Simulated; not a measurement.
# Ca5Ge3: a trial structure relaxed

Where does Ca5Ge3 go from the start given, structure reported for this formula (I4/mcm, No. 140)?

Program: an electronic-structure code. Level of theory: DFT PBE, scalar-relativistic, plane waves, PAW. These are calculated values, not measurements.

## (1) The structure to begin with

Symmetry: I4/mcm, No. 140, tetragonal system. Conventional cell: a = 7.716 Å, b = 7.716 Å, c = 14.885 Å, α = 90.00°, β = 90.00°, γ = 90.00°. Ca (site symmetry m) is surrounded by 5 Ge at 3.05 to 3.28 Å. Ca (site symmetry 4/m) has 4 Ge at 3.08 Å and 8 Ca at 3.52 Å as nearest neighbours. Around Ge (site symmetry 422) lie 10 Ca at 3.28 to 3.72 Å. Around Ge (site symmetry m2m) lie 1 Ge at 2.58 Å.

Coordinates:

```xyz
16
Lattice="-3.8578 3.8578 7.4425 3.8578 -3.8578 7.4425 3.8578 3.8578 -7.4425" Properties=species:S:1:pos:R:3 pbc="T T T"
Ca    1.3739    5.2317    2.0836
Ca    2.4839    1.3739    2.0836
Ca    2.4839   -1.3739    9.5261
Ca    1.3739    2.4839    9.5261
Ca    1.3739    2.4839    5.3589
Ca    2.4839   -1.3739    5.3589
Ca    2.4839    1.3739   -2.0836
Ca    1.3739    5.2317   -2.0836
Ca    0.0000    0.0000    0.0000
Ca    0.0000    0.0000    7.4425
Ge    0.0000    0.0000    3.7212
Ge    0.0000    0.0000   11.1638
Ge   -0.9104    2.9474    7.4425
Ge    0.9104    2.9474    0.0000
Ge    4.7682    0.9104    0.0000
Ge    2.9474    0.9104    7.4425
```

## (2) Probe: one point at the start

Contents of input.yaml:

```yaml
crystal:
  lattice:
    - [-3.8578, 3.8578, 7.4425]
    - [3.8578, -3.8578, 7.4425]
    - [3.8578, 3.8578, -7.4425]
  atoms:
    - { symbol: Ca, position: [0.81805, 0.31805, 0.85614] }
    - { symbol: Ca, position: [0.31805, 0.46191, 0.5] }
    - { symbol: Ca, position: [0.46191, 0.96191, 0.14386] }
    - { symbol: Ca, position: [0.96191, 0.81805, 0.5] }
    - { symbol: Ca, position: [0.68195, 0.53809, 0.5] }
    - { symbol: Ca, position: [0.18195, 0.68195, 0.14386] }
    - { symbol: Ca, position: [0.03809, 0.18195, 0.5] }
    - { symbol: Ca, position: [0.53809, 0.03809, 0.85614] }
    - { symbol: Ca, position: [0.0, 0.0, 0.0] }
    - { symbol: Ca, position: [0.5, 0.5, 0.0] }
    - { symbol: Ge, position: [0.25, 0.25, 0.0] }
    - { symbol: Ge, position: [0.75, 0.75, 0.0] }
    - { symbol: Ge, position: [0.882, 0.382, 0.264] }
    - { symbol: Ge, position: [0.382, 0.118, 0.5] }
    - { symbol: Ge, position: [0.118, 0.618, 0.736] }
    - { symbol: Ge, position: [0.618, 0.882, 0.5] }
basis:
  ecutwfc: 420
kpoints:
  mp_grid: { grid: [4, 4, 4] }
hamiltonian:
  xc: pbe
scf:
  occupations: { method: gaussian, width: 0.1 }
  lower_state_search: "off"
output:
  forces: true
  stress: true
  eigenvalues: true
```

On the command line:

```console
> dft run input.yaml --threads 1 --pin off --max-ram 2560MiB --backend cpu --events-out ev --progress --plain --runs-dir out
```

What it wrote (excerpt; [...] marks lines left out):

```text
[...]
SCF converged after 8 iterations
Free energy (F): -43948.650812 eV
[...]
E sigma→0 (E₀):  -43948.637771 eV
Entropy (-TS):   -0.026082 eV (-1.630 meV/atom)
Fermi energy:    7.286009 eV
[...]
--- Forces (eV/Å), atoms counted from 1 ---
  atom   1  Ca     0.00480611     0.00480611     0.02179472
  atom   2  Ca    -0.00480611     0.00480611     0.02179472
  atom   3  Ca    -0.00480611    -0.00480611     0.02179472
  atom   4  Ca     0.00480611    -0.00480611     0.02179472
  atom   5  Ca     0.00480611    -0.00480611    -0.02179472
  atom   6  Ca    -0.00480611    -0.00480611    -0.02179472
  atom   7  Ca    -0.00480611     0.00480611    -0.02179472
  atom   8  Ca     0.00480611     0.00480611    -0.02179472
[...]
--- Stress (GPa, compression-positive) ---
        0.064208       0.000000       0.000000
        0.000000       0.064208      -0.000000
        0.000000      -0.000000       0.039849
  P = ⅓ Tr σ = 0.0561 GPa (0.561 kbar)
--- Band table (eV; the first three rows and the last of 13) ---
[...]
```

Run time: 54 s. Hardware: 1 thread of Intel Xeon Platinum 8488C (Sapphire Rapids), shared host; peak memory 1 GiB.

From the probe: pressure 0.1 GPa, largest force 0.06 eV/Å, gap on this mesh none (metal). The gap decides the next run's mesh: 8×8×8 points.

## (3) Relaxing cell and atoms

Changes to input.yaml since step 2:

```diff
@@ -25,3 +25,3 @@
 kpoints:
-  mp_grid: { grid: [4, 4, 4] }
+  mp_grid: { grid: [8, 8, 8] }
 hamiltonian:
@@ -30,3 +30,2 @@
   occupations: { method: gaussian, width: 0.1 }
-  lower_state_search: "off"
 output:
@@ -35 +34,10 @@
   eigenvalues: true
+  write_density: true
+  write_potential: true
+  elf: true
+  volumetric_format: npy
+relax:
+  adjacent_minimum: "off"
+  f_tol: 0.01
+  max_steps: 80
+  cell: { stress_tol: 0.05 }
```

On the command line:

```console
> dft run input.yaml --threads 1 --pin off --max-ram 2560MiB --backend cpu --events-out ev --progress --plain --runs-dir out
```

What it wrote:

```text
Warning: RAYON_NUM_THREADS=1 ignored (pool sized by the plan → 1); use --threads N
Engine: dft, x86_64-unknown-linux-gnu
Pseudopotentials: kind: paw
Pseudopotential: Ca, paw, valence charge 10, recommended cutoff 420 eV (normal), Ca.paw
Pseudopotential: Ge, paw, valence charge 14, recommended cutoff 420 eV (normal), Ge.paw
Functional definition: PBE
  parameter kappa = 0.804
  parameter beta = 0.06672455060314922
  exchange = pbe_x(kappa = kappa, mu = beta*pi^2/3)
  correlation = pbe_c(beta = beta)
Crystal: 16 atoms, lattice volume = 443.056 Å³
Basis set: ecut = 420 eV, 8621 PW (Γ), exchange–correlation on 128×128×128 points (8 copies of the dense FFT grid, shifted against one another)
Bands: 111, of which v1, the nominal top of the filled ones, is band 92 counted from 1 (91 counted from 0)
Symmetry: 16 space group operations
Space group: I4/mcm (ITA 140), of the structure as read, at distance tolerance 7.6e-5 Å
k-points: 59 of 512
Non-local potential: Ca, projectors of the file, l = 0: 3, l = 1: 2, l = 2: 2
Non-local potential: Ge, projectors of the file, l = 0: 2, l = 1: 2, l = 2: 3, l = 3: 1
PAW form: soft (Blöchl's): semilocal exchange-correlation on the pseudo side does not see the compensation charge
PAW one-centre angular grid: Ca, 110 points (default); XC on 64 Gauss nodes
PAW one-centre angular grid: Ge, 590 points (default); XC on 64 Gauss nodes
Initial density: superposition of atomic densities (neutral atoms: chi_scale 0, normalization atom), corrected by the library's trained network
Initial wavefunctions: pseudopotential atomic-orbital guess
Functional: x = pbe(κ = 0.804, μ = 0.2195149727645171), c = pbe(β = 0.06672455060314922)
SCF iter   1: F=—  HF=-43948.712199 eV  |F-HF|=—  |Δ(HF+E_count)|=         —  Δρ=3.24e-3  dr2=3.08e-1  ethr=1.77e-3  ⟨swp⟩=10.6  Hψ=29794  notcnv=0
preconditioner: auto → Kerker (q_TF=auto, 2.357 Å⁻¹)  [metal: Δε(μ)=0.024 eV  Ē_g=4.978 eV  σ=0.100 eV  W_gap=0.13  n_scr=104 (ndim 8)  ℏωp=11.7 eV  f_vac=0.000  D(μ)=3.36/eV (n_scr^D=14)]
SCF iter   2: F=—  HF=-43948.692247 eV  |F-HF|=—  |Δ(HF+E_count)|=   2.00e-2  Δρ=2.40e-3  dr2=1.98e-1  ethr=1.68e-4  ⟨swp⟩=1.0  Hψ=7552  notcnv=0  defer=1
SCF iter   3: F=—  HF=-43948.656928 eV  |F-HF|=—  |Δ(HF+E_count)|=   3.53e-2  Δρ=8.81e-4  dr2=2.77e-2  ethr=1.07e-4  ⟨swp⟩=2.0  Hψ=6758  notcnv=0  defer=1
SCF iter   4: F=—  HF=-43948.652093 eV  |F-HF|=—  |Δ(HF+E_count)|=   4.83e-3  Δρ=3.76e-4  dr2=9.21e-4  ethr=1.51e-5  ⟨swp⟩=2.0  Hψ=6934  notcnv=0  defer=1
SCF iter   5: F=—  HF=-43948.651976 eV  |F-HF|=—  |Δ(HF+E_count)|=   1.16e-4  Δρ=1.52e-4  dr2=2.95e-4  ethr=5.00e-7  ⟨swp⟩=2.0  Hψ=10678  notcnv=0  defer=1
SCF iter   6: F=—  HF=-43948.651909 eV  |F-HF|=—  |Δ(HF+E_count)|=   6.74e-5  Δρ=4.84e-5  dr2=2.53e-5  ethr=1.60e-7  ⟨swp⟩=2.0  Hψ=10677  notcnv=0  defer=1
SCF iter   7: F=—  HF=-43948.651403 eV  |F-HF|=—  |Δ(HF+E_count)|=   5.06e-4  Δρ=1.88e-5  dr2=4.35e-6  ethr=1.38e-8  ⟨swp⟩=2.0  Hψ=7465  notcnv=0  defer=705
SCF iter   8: F=—  HF=-43948.651403 eV  |F-HF|=—  |Δ(HF+E_count)|=   1.47e-7  Δρ=6.02e-6  dr2=6.83e-7  ethr=2.36e-9  ⟨swp⟩=2.0  Hψ=7038  notcnv=0  defer=705
SCF iter   9: F=-43948.651402 eV  HF=-43948.651403 eV  |F-HF|=5.13e-8  |Δ(HF+E_count)|=   6.36e-8  Δρ=2.39e-6  dr2=5.26e-8  ethr=5.43e-11  ⟨swp⟩=14.2  Hψ=50804  notcnv=0
SCF 1 converged in 9 iterations: F = -43948.651402 eV  dr2 = 5.26e-8
relax step   1: F+E_penalty+E_count = -43948.65140248 eV  Δ(F+E_penalty+E_count) = +0.000e0 eV  max|allowed force component| = 3.790e-2 eV/Å  Δτ_max = 0.0000 Å  P = +0.068 GPa  Ω = 443.056 Å³  (9 SCF iters, dr2 threshold 1.00e-7 eV, accepted)
[... 13 lines left out ...]
relax step   2: F+E_penalty+E_count = -43948.65254325 eV  Δ(F+E_penalty+E_count) = -1.141e-3 eV  max|allowed force component| = 1.897e-2 eV/Å  Δτ_max = 0.0115 Å  P = +0.006 GPa  Ω = 442.872 Å³  energy of the carried Pulay correction = +1.416e-5 eV  (7 SCF iters, dr2 threshold 8.98e-8 eV, accepted)
[... 12 lines left out ...]
relax step   3: F+E_penalty+E_count = -43948.65284877 eV  Δ(F+E_penalty+E_count) = -3.055e-4 eV  max|allowed force component| = 2.539e-3 eV/Å  Δτ_max = 0.0041 Å  P = +0.005 GPa  Ω = 443.169 Å³  energy of the carried Pulay correction = -8.682e-6 eV  (7 SCF iters, dr2 threshold 2.25e-8 eV, accepted)
[... 10 lines left out ...]
relax step   4: F+E_penalty+E_count = -43948.65285639 eV  Δ(F+E_penalty+E_count) = -7.616e-6 eV  max|allowed force component| = 2.540e-3 eV/Å  Δτ_max = 0.0000 Å  P = +0.005 GPa  Ω = 443.169 Å³  stress off target by 6.69e-3 GPa  SCF on the basis re-selected at this cell (its energy is not comparable with the rows above)  (6 SCF iters)
basis re-selected at this cell: Δ(F+E_penalty+E_count) = -7.616e-6 eV, ΔP = -0.000 GPa vs the last step (what re-selecting the basis moved, of the pressure what is left beyond the Pulay correction that the steps carried, after the strain that the cell walked since its last selection, with what the two solves' SCF thresholds leave and, on support functions, any second-order correction that the steps lacked; it is no measure of the basis error at this ecutwfc). This SCF's stress stands 6.69e-3 GPa from its target on what of the cell is left free (relax.cell.stress_tol is 5.00e-2 GPa) and its largest allowed force component is 2.54e-3 eV/Å (relax.f_tol is 1.00e-2 eV/Å): within both
SCF converged after 6 iterations
Free energy (F): -43948.652856 eV
Harris-Foulkes:  -43948.652856 eV  (|F-HF|=1.46e-11)
Internal energy: -43948.618851 eV  (E = F + TS)
E sigma→0 (E₀):  -43948.635854 eV
Entropy (-TS):   -0.034005 eV (-2.125 meV/atom)
Fermi energy:    7.267964 eV
--- Per-component energies (eV) ---
  E_band       = -2331.716563
  E_kinetic    = 3448.127082
  E_local      = -23482.977623  (includes V_loc(G=0)·N_el)
  E_nonlocal   = 3142.539172
  E_hartree    = 9590.246818
  E_xc         = -1826.626699
  E_vxc        = -2100.722638  (∫ρ·V_xc dr)
  E_paw        = -20700.050491  (= ΣΔE_a)
  E_vpaw       = -2519.177907  (= ΣTr[D̂ρ^β])
  E_aug_tail   = 0.001779  (compensation charges beyond the density's cutoff)
  E_ewald      = -14119.878887
  E_smearing   = -0.034005  (= −TS)
  E_closure    = -0.000000  (closes the sum)
  Σ components = -43948.652856   (vs F -43948.652856, Δ=0.00e0)
--- Forces (eV/Å), atoms counted from 1 ---
  atom   1  Ca     0.00020027     0.00020027    -0.00054892
  atom   2  Ca    -0.00020027     0.00020027    -0.00054892
  atom   3  Ca    -0.00020027    -0.00020027    -0.00054892
  atom   4  Ca     0.00020027    -0.00020027    -0.00054892
  atom   5  Ca     0.00020027    -0.00020027     0.00054892
  atom   6  Ca    -0.00020027    -0.00020027     0.00054892
  atom   7  Ca    -0.00020027     0.00020027     0.00054892
  atom   8  Ca     0.00020027     0.00020027     0.00054892
  atom   9  Ca    -0.00000000    -0.00000000     0.00000000
  atom  10  Ca    -0.00000000     0.00000000     0.00000000
  atom  11  Ge    -0.00000000     0.00000000     0.00000000
  atom  12  Ge     0.00000000     0.00000000     0.00000000
  atom  13  Ge    -0.00254018    -0.00254018     0.00000000
  atom  14  Ge     0.00254018    -0.00254018     0.00000000
  atom  15  Ge     0.00254018     0.00254018     0.00000000
  atom  16  Ge    -0.00254018     0.00254018    -0.00000000
  max |Σ_I F_I| component: 6.07e-18 eV/Å
--- Stress (GPa, compression-positive) ---
        0.004069       0.000000       0.000000
        0.000000       0.004069       0.000000
        0.000000      -0.000000       0.006691
  P = ⅓ Tr σ = 0.0049 GPa (0.049 kbar)
--- Band table (eV; the first three rows and the last of 59) ---
  k-point 0: bands = ["-33.7428", "-33.7335", "-33.7335", "-33.7332", "-33.7324", "-33.7282", "-33.7282", "-33.7272", "-33.5168", "-33.5154", "-16.1707", "-16.1692", "-16.1087", "-16.1069", "-16.0933", "-16.0933", "-16.0529", "-16.0527", "-16.0475", "-16.0470", "-16.0437", "-16.0437", "-16.0435", "-16.0435", "-16.0422", "-16.0422", "-16.0347", "-16.0344", "-16.0272", "-16.0261", "-16.0124", "-16.0124", "-16.0105", "-16.0105", "-16.0061", "-16.0036", "-16.0015", "-15.9992", "-15.9992", "-15.9988", "-14.8563", "-14.8498", "-14.8417", "-14.8417", "-14.8295", "-14.8154", "-14.8098", "-14.8098", "-14.8040", "-14.8040", "-14.7712", "-14.7638", "-14.7638", "-14.7603", "-14.7603", "-14.7454", "-14.7109", "-14.7051", "-14.7031", "-14.7031", "-14.6961", "-14.6961", "-14.6935", "-14.6918", "-14.5991", "-14.5659", "-14.5093", "-14.5093", "-14.5006", "-14.5006", "-1.6813", "-1.1730", "0.0395", "0.2418", "0.9021", "0.9021", "4.4163", "4.9067", "5.0931", "5.2156", "5.2156", "5.2430", "5.4679", "5.4679", "5.6249", "6.5675", "6.5675", "6.7789", "6.8072", "7.0082", "7.1827", "7.1827", "7.1840", "7.3090", "8.6342", "8.6342", "8.7337", "8.7811", "9.0027", "9.0027", "9.1697", "9.3542", "9.4045", "9.8589", "9.9082", "9.9911", "10.0456", "10.0456", "10.0835", "10.0835", "10.4014"]
[... 3 lines left out ...]
--- Relaxed structure (3 steps of the walk, 3 accepted, 1 SCFs on fresh bases) ---
  F+E_penalty+E_count = -43948.65285639 eV   max|allowed force component| = 2.540e-3 eV/Å   (the final SCF, on the basis selected at the relaxed cell)
  cell:  # Å, volume = 443.1686 Å³
    - [-3.8595419692775876, 3.8595419692775876, 7.437678979005886]
    - [3.8595419692775876, -3.8595419692775876, 7.437678979005886]
    - [3.8595419692775876, 3.8595419692775876, -7.437678979005886]
  atoms:
    - { symbol: Ca, position: [0.8183695911901281, 0.3183695911901282, 0.8558182559758564] }
    - { symbol: Ca, position: [0.3183695911901282, 0.4625513352142716, 0.4999999999999999] }
    - { symbol: Ca, position: [0.4625513352142717, 0.9625513352142716, 0.14418174402414344] }
    - { symbol: Ca, position: [0.9625513352142718, 0.8183695911901283, 0.4999999999999999] }
    - { symbol: Ca, position: [0.6816304088098719, 0.5374486647857284, 0.4999999999999999] }
    - { symbol: Ca, position: [0.18163040880987194, 0.6816304088098719, 0.1441817440241435] }
    - { symbol: Ca, position: [0.03744866478572825, 0.18163040880987175, 0.4999999999999999] }
    - { symbol: Ca, position: [0.5374486647857282, 0.03744866478572825, 0.8558182559758564] }
    - { symbol: Ca, position: [-1.1300459010563662e-20, 1.59254431770908e-20, 2.283462764125848e-20] }
    - { symbol: Ca, position: [0.5, 0.5, 2.283462764125839e-20] }
    - { symbol: Ge, position: [0.25, 0.25, 2.283462764125872e-20] }
    - { symbol: Ge, position: [0.7500000000000001, 0.7500000000000001, 2.2834627641258653e-20] }
    - { symbol: Ge, position: [0.8816827994023684, 0.3816827994023685, 0.2633655988047367] }
    - { symbol: Ge, position: [0.3816827994023683, 0.11831720059763161, 0.49999999999999994] }
    - { symbol: Ge, position: [0.11831720059763161, 0.6183172005976316, 0.7366344011952632] }
    - { symbol: Ge, position: [0.6183172005976317, 0.8816827994023684, 0.49999999999999994] }
```

Wall time 16 min (1 thread of Intel Xeon Platinum 8488C (Sapphire Rapids), shared host); peak memory 2 GiB.

Step by step:

| step | energy from step 1 (eV/cell) | largest force component (eV/Å) | pressure (GPa) | volume (Å³) |
| --- | --- | --- | --- | --- |
| 1 | 0.0000 | 0.0379 | 0.07 | 443.06 |
| 2 | -0.0011 | 0.0190 | 0.01 | 442.87 |
| 3 | -0.0014 | 0.0025 | 0.00 | 443.17 |
| 4 | -0.0015 | 0.0025 | 0.00 | 443.17 |

Step 1 is the start. Step 4 repeats the geometry before it on a plane-wave basis chosen anew for that cell, so its energy need not be comparable with the rows above.

Lengths and angles in the start's conventional setting:

|  | before | after | change |
| --- | --- | --- | --- |
| a (Å) | 7.716 | 7.719 | 0.0 % |
| b (Å) | 7.716 | 7.719 | 0.0 % |
| c (Å) | 14.885 | 14.875 | -0.1 % |
| volume (Å³/atom) | 27.69 | 27.70 | 0.0 % |
| shortest distance (Å) | 2.575 | 2.583 | +0.3 % |
| space group (0.01 Å) | I4/mcm | I4/mcm | same |

Forces and stress were held to the start's 16 operations: a distortion of lower symmetry was not tested.

Axes a, b and c in the maps are those of this run's conventional cell (a, b, c = 7.719, 7.719, 14.875 Å).

Density in a lattice plane of the grid's cell (edges 7.72 and 7.72 Å, at 0.000 of the third edge), which holds Ca and Ge.

Ten even steps from '0' (0.06 e/Å³) to '9' (43.10 e/Å³):
```
100000000000000000000000
000000002940000000000000
000000001630000000000000
000000000000000000000000
000000000000000000000000
000000000000000000000000
000000000000000000001630
000000000000000000002940
000000000000100000000000
000000000001110000000000
000000000000100000000000
004920000000000000000000
003610000000000000000000
000000000000000000000000
000000000000000000000000
000000000000000000000000
000000000000003610000000
000000000000004920000000
100000000000000000000000
110000000000000000000001
```
Columns run along the first of these edges and rows up along the second, over one cell in 24 and 20 even steps from the bottom left corner. Atoms in the plane (fractional): Ca at (0.00, 0.00), Ca at (0.50, 0.50), Ge at (0.38, 0.88), Ge at (0.12, 0.38), Ge at (0.62, 0.12), Ge at (0.88, 0.62).

ELF in the same plane.

Ten even steps from ' ' (0.01) to '@' (0.86):
```
@@@@@@::::####++--..::--++****++**##**--  ::%%@@
@@##--  --##**--      ::==++++======--::    --%%
..      ==##**==      ::==**++--::..::::::::....
==::....--****++==----++**##++::....--++**####**
%%##==::::--++********##%%##==::::--++********##
**##++::....--++**####**==::....--****++==----++
==**++--::..::::::::......      ==##**==      ::
==++++======--::    --%%@@##--  --##**--      ::
++****++**##**--  ::%%@@@@@@%%::..####++--..::--
**++====++##%%++..==@@@@%%@@@@==..++%%##++====++
++--::..--++####..::%%@@@@@@%%::  --**##**++****
==::      --**##--  --##@@%%--    ::--======++++
==::      ==**##==      ......::::::::..::--++**
**++----==++****--....::==**####**++--....::++##
%%##********++--::::==##%%##********++--::::==##
==**####**++--....::++##**++----==++****--....::
......::::::::..::--++**==::      ==**##==      
@@%%--    ::--======++++==::      --**##--  --##
@@@@%%::  --**##**++****++--::..--++####::::@@@@
%%@@@@==..++%%##++====++**++====++##%%++..==@@@@
```
Columns run along the first of these edges and rows up along the second, over one cell in 24 and 20 even steps from the bottom left corner. Atoms in the plane (fractional): Ca at (0.00, 0.00), Ca at (0.50, 0.50), Ge at (0.38, 0.88), Ge at (0.12, 0.38), Ge at (0.62, 0.12), Ge at (0.88, 0.62).

Both are smooth fields of the valence electrons: close to the nuclei they are not physical.

Outside the cores ELF peaks at 0.77 beside Ge, off the lines to its neighbours, 1.4 Å from Ge; 0.60 on the Ge–Ge line, 1.3 Å from Ge.

## (4) Results

Formation energies count from the elements, computed with the same settings in runs not shown here.

| quantity | value |
| --- | --- |
| cell (conventional) | a = 7.719 Å, b = 7.719 Å, c = 14.875 Å, α = 90.00°, β = 90.00°, γ = 90.00° |
| space group | I4/mcm (No. 140) |
| volume | 27.70 Å³/atom |
| gap on the mesh | none (metal) |
| formation energy from the elements | -0.634 eV/atom |

What this shows: The space group stayed I4/mcm, and from the first guess the volume went from 27.69 to 27.70 Å³/atom. With -0.63 eV/atom it lies under the elements, which doesn't yet make it stable against other compounds of them.
